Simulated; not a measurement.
The system is AlInSb2.

```
Sb In Al
1.0
     2.27624    1.31419    7.40292
    -2.27624    1.31419    7.40292
     0.00000   -2.62837    7.40292
Sb In Al
2 1 1
Direct
  0.62940 0.62940 0.62940
  0.12057 0.12057 0.12057
  0.50033 0.50033 0.50033
  0.99971 0.99971 0.99971
```

The cell comes from a database or a generator and needn't be the stable form of this composition.

Base run:

| Item | Value |
| --- | --- |
| Program | unnamed code |
| Functional | HSE06 |
| Potentials or basis | built-in PAW |
| Cutoff | 420 eV |
| Density cutoff | 1680 eV |
| k mesh | 6 × 6 × 6 |
| Occupations | fermi-dirac, width 0.05 eV |
| Spin | no spin polarisation |

Its results: band gap on the k mesh 0.87 eV, direct; largest force 0.065 eV/Å.

The run is repeated on the same cell with these changes: functional from HSE06 to PBE0. What comes out?

Band gap on the k mesh 1.42 eV, direct; largest force 0.076 eV/Å.

Caveats: spin-orbit coupling is left out, which moves the levels of the heavy elements; the PAW data sets come from PBE, with cores solved anew for the run's functional, which leaves a small shift of forces and pressure.

Not every run made on this cell is shown here.

Wall time of the runs with 4 atoms in the input: PBE0 single point, 78 s; HSE06 band structure, 4.4 min. They ran on one NVIDIA H100 GPU, with 2 threads of AMD EPYC 7R13 (Zen 3). The times give a sense of scale, and aren't a controlled comparison. The hosts were shared, and the program was a development build.
